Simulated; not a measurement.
# Zr: response to strain

Aim: deform Zr (zz strain of -2 %) and compute stress, forces and field gradients with LAPW, PAW and all-electron datasets made for the crystal.

Program: an electronic-structure code. Level of theory: DFT LDA, scalar-relativistic. These are calculated values, not measurements.

## (1) The starting structure

It takes space group Im-3m (No. 229, cubic). The conventional cell has a = 3.620 Å, b = 3.620 Å, c = 3.620 Å, α = 90.00°, β = 90.00°, γ = 90.00°. Zr (site symmetry m-3m) has 8 Zr at 3.14 Å as nearest neighbours.

Structure file:

```
Zr
1.0
    -1.81000    1.81000    1.81000
     1.81000   -1.81000    1.81000
     1.81000    1.81000   -1.81000
Zr
1
Direct
  0.00000 0.00000 0.00000
```

## (2) After the deformation

Space group Im-3m before, I4/mmm after.

## (3) LAPW, all electrons

input.yaml reads:

```yaml
crystal:
  lattice:
    - [-1.81, 1.81, 1.7738]
    - [1.81, -1.81, 1.7738]
    - [1.81, 1.81, -1.7738]
  atoms:
    - { symbol: Zr, position: [0.0, 0.0, 0.0] }
kpoints:
  mp_grid: { grid: [16, 16, 16] }
  band_path:
    path:
      - [0.0, 0.0, 0.0]
      - [0.0, 0.0, 0.5]
      - [-0.5, 0.5, 0.5]
      - [0.0, 0.0, 0.0]
      - [0.4901, 0.4901, -0.4901]
      - [-0.4901, 0.5099, 0.4901]
      - [-0.5, 0.5, 0.5]
      - [0.0, 0.0, 0.5]
      - [0.25, 0.25, 0.25]
    npoints: 5
scf:
  occupations: { method: fermi_dirac, width: 0.03 }
hamiltonian:
  xc: lda
  pseudopotentials: { kind: all_electron, lapw: { basis_error: 0.0005 } }
output:
  forces: true
  stress: true
  eigenvalues: true
```

Launch:

```sh
$ dft run input.yaml --threads 1 --pin off --max-ram 3072MiB --backend cpu --events-out ev --progress --plain --runs-dir out
```

What it wrote, shortened:

```text
LAPW: plane waves up to 7.131 Å⁻¹, error target 5.0e-4 eV per atom; small_component_spin mean_spin; Zr in spheres of 1.557 Å, 28 of its electrons in bands, Dirac shells []
[...]
Pseudopotentials: kind: all_electron
Pseudopotential: Zr, LAPW, valence charge 28, Koelling and Harmon's equation, gaussian nucleus
Functional definition: SPW92
[...]
Crystal: 1 atoms, lattice volume = 23.245 Å³
Basis set: ecut = 193.74444997542935 eV, 141 PW (Γ), exchange–correlation at level 2
Bands: 18, of which v1, the nominal top of the filled ones, is band 14 counted from 1 (13 counted from 0)
Symmetry: 16 space group operations
Space group: I4/mmm (ITA 139), of the structure as read, at distance tolerance 2.9e-5 Å
k-points: 349 of 4096
[...]
SCF iter   1: F=—  HF=-97820.834706 eV  |F-HF|=—  |Δ(HF+E_count)|=         —  Δρ=1.29e-2  dr2=3.41e-2  ethr=1.20e-4  ⟨swp⟩=3.0  Hψ=40756  notcnv=0
[...]
SCF iter   7: F=-97820.768479 eV  HF=-97820.768479 eV  |F-HF|=7.28e-10  |Δ(HF+E_count)|=   6.56e-8  Δρ=8.80e-6  dr2=1.16e-8  ethr=5.64e-9  ⟨swp⟩=2.0  Hψ=18575  notcnv=0
[...]
NSCF: frozen V_eff on 41 k-points
SCF converged after 7 iterations
Free energy (F): -97820.768479 eV
[...]
E sigma→0 (E₀):  -97820.765525 eV
Entropy (-TS):   -0.005906 eV (-5.906 meV/atom)
Fermi energy:    15.247425 eV
[...]
--- Forces (eV/Å), atoms counted from 1 ---
  atom   1  Zr    -0.00000000     0.00000000     0.00000000
[...]
--- Stress (GPa, compression-positive) ---
       -7.921779       0.000000       0.000000
        0.000000      -7.921779       0.000000
        0.000000       0.000000      -8.544795
  P = ⅓ Tr σ = -8.1295 GPa (-81.295 kbar)
--- Band table (eV; the first three rows and the last of 349) ---
  k-point 0: bands = ["-295.4224", "-295.4199", "-295.4199", "-153.2329", "-153.2314", "-153.2295", "-153.2295", "-153.2269", "-33.0987", "-10.6516", "-10.6507", "-10.6507", "9.8840", "16.2044", "16.4017", "16.4017", "18.6863", "18.9575"]
[...]
```

Wall time 14 s (1 thread of Intel Xeon 6975P-C (Granite Rapids), shared host); peak memory 0.49 GiB.

Result: pressure -8.13 GPa; no gap.

## (4) PAW with frozen cores

input.yaml reads:

```yaml
crystal:
  lattice:
    - [-1.81, 1.81, 1.7738]
    - [1.81, -1.81, 1.7738]
    - [1.81, 1.81, -1.7738]
  atoms:
    - { symbol: Zr, position: [0.0, 0.0, 0.0] }
kpoints:
  mp_grid: { grid: [16, 16, 16] }
scf:
  occupations: { method: fermi_dirac, width: 0.03 }
hamiltonian:
  xc: lda
  pseudopotentials: { kind: paw }
output:
  forces: true
  stress: true
  eigenvalues: true
  efg: { contact_densities: true }
```

Launch:

```sh
$ dft run input.yaml --threads 1 --pin off --max-ram 3072MiB --backend cpu --events-out ev --progress --plain --runs-dir out
```

What it wrote, shortened:

```text
Zr: output.efg is read without spin–orbit coupling, which moves field gradients at and beside such atoms by some per cent and up to a factor of two; PAW files take it under magnetization.noncollinear and magnetization.spin_orbit
[...]
Pseudopotentials: kind: paw
Pseudopotential: Zr, paw, valence charge 12, recommended cutoff 420 eV (normal)
[... 1 set-up line as earlier in the session ...]
[...]
Crystal: 1 atoms, lattice volume = 23.245 Å³
Basis set: ecut = 420 eV, 441 PW (Γ)
Bands: 10, of which v1, the nominal top of the filled ones, is band 6 counted from 1 (5 counted from 0)
[... 2 set-up lines as earlier in the session ...]
k-points: 349 of 4096
[...]
SCF iter   1: F=—  HF=-4077.363193 eV  |F-HF|=—  |Δ(HF+E_count)|=         —  Δρ=5.56e-3  dr2=4.30e-3  ethr=1.77e-3  ⟨swp⟩=5.1  Hψ=19762  notcnv=0
[...]
SCF converged after 6 iterations
Free energy (F): -4077.362257 eV
[...]
E sigma→0 (E₀):  -4077.359303 eV
Entropy (-TS):   -0.005908 eV (-5.908 meV/atom)
Fermi energy:    13.474077 eV
[...]
--- Forces (eV/Å), atoms counted from 1 ---
  atom   1  Zr    -0.00000000     0.00000000     0.00000000
[...]
--- Stress (GPa, compression-positive) ---
       -7.943420       0.000000       0.000000
        0.000000      -7.943420       0.000000
        0.000000      -0.000000      -8.567644
  P = ⅓ Tr σ = -8.1515 GPa (-81.515 kbar)
--- PAW observables at the nuclei: V_zz in 10²¹ V/m², potentials from the cell's mean, atoms counted from 1 ---
  atom   1  Zr V_zz =    +0.200958   η = 0.0000   by run symmetry: allowed
            electrostatic potential = -5928.539854 V   contact ρ = 488390.470585 e/Å³
--- Band table (eV; the first three rows and the last of 349) ---
  k-point 0: bands = ["-34.8796", "-12.4312", "-12.4302", "-12.4302", "8.1107", "14.4312", "14.6284", "14.6284", "16.9123", "17.1834"]
[...]
```

Wall time 3 s (1 thread of Intel Xeon 6975P-C (Granite Rapids), shared host); peak memory 0.42 GiB.

In short: pressure -8.15 GPa; no gap; Vzz Zr 0.20 (η = 0.00) (10²¹ V/m²).

## (5) Datasets made for this crystal

input.yaml: that of step 4 with these lines changed.

```diff
@@ -13,3 +13,3 @@
   xc: lda
-  pseudopotentials: { kind: paw }
+  pseudopotentials: { kind: all_electron, datasets: crystal }
 output:
```

Launch:

```sh
$ dft run input.yaml --threads 1 --pin off --max-ram 3072MiB --backend cpu --events-out ev --progress --plain --runs-dir out
```

What it wrote, shortened:

```text
[...]
band count auto-derived: 11 (N_el = 12.0; filled up to band 6; 10 by the electrons, moments and atoms)
Zr: output.efg is read without spin–orbit coupling, which moves field gradients at and beside such atoms by some per cent and up to a factor of two; PAW files take it under magnetization.noncollinear and magnetization.spin_orbit
[...]
[... 1 set-up line as earlier in the session ...]
Pseudopotential: Zr, paw, valence charge 12, recommended cutoff 240 eV (normal), Koelling and Harmon's equation, gaussian nucleus
[... 1 set-up line as earlier in the session ...]
[...]
Crystal: 1 atoms, lattice volume = 23.245 Å³
Basis set: ecut = 240 eV, 201 PW (Γ)
Bands: 11, of which v1, the nominal top of the filled ones, is band 6 counted from 1 (5 counted from 0)
[... 2 set-up lines as earlier in the session ...]
k-points: 349 of 4096
[...]
In the spheres:  the bands' charges fall short by 2.3e-6 e at most (sound up to 1e-3)
Fermi energy:    15.247468 eV
[...]
  The terms above E_closure are by the made datasets' own strengths, without shells solved beside the bands.
--- Forces (eV/Å), atoms counted from 1 ---
  atom   1  Zr    -0.00000000     0.00000000     0.00000000
[...]
--- Stress (GPa, compression-positive) ---
       -7.921610      -0.000000       0.000000
       -0.000000      -7.921610       0.000000
        0.000000      -0.000000      -8.544756
  P = ⅓ Tr σ = -8.1293 GPa (-81.293 kbar)
--- PAW observables at the nuclei: V_zz in 10²¹ V/m², potentials from the cell's mean, atoms counted from 1 ---
  atom   1  Zr V_zz =    +0.201031   η = 0.0000   by run symmetry: allowed
            electrostatic potential = -5924.463437 V   contact ρ = 488447.380108 e/Å³
--- Band table (eV; the first three rows and the last of 349) ---
  k-point 0: bands = ["-33.0985", "-10.6514", "-10.6505", "-10.6505", "9.8840", "16.2045", "16.4018", "16.4018", "18.6864"]
[...]
```

Run time: 7.4 s. Hardware: 1 thread of Intel Xeon 6975P-C (Granite Rapids), shared host; peak memory 0.47 GiB.

Read from it: pressure -8.13 GPa; no gap; Vzz Zr 0.20 (η = 0.00) (10²¹ V/m²).

## (6) Side by side

Stress (GPa, compression positive):

```
          method     xx     yy     zz    yz    xz    xy
            LAPW  -7.92  -7.92  -8.54  0.00  0.00  0.00
             PAW  -7.94  -7.94  -8.57  0.00  0.00  0.00
crystal datasets  -7.92  -7.92  -8.54  0.00  0.00  0.00
```

```
          method  pressure (GPa)  Vzz Zr (10²¹ V/m²)  SCF cycles, all passes
            LAPW           -8.13                   –                       7
             PAW           -8.15                0.20                       6
crystal datasets           -8.13                0.20                       6
```

## (7) What came out

```
                                 quantity                                              value
                                 pressure  LAPW -8.13, PAW -8.15, crystal datasets -8.13 GPa
largest shear or deviatoric stress (LAPW)                                           0.42 GPa
```

**Reading.** The largest part of the stress beyond the pressure is 0.42 GPa in size, in the zz component. No run of the undeformed cell stands beside it, so the pressure holds what the given cell had before the change. PAW: stress within 0.02 GPa of LAPW. Crystal datasets: stress within 0.01 GPa of LAPW.
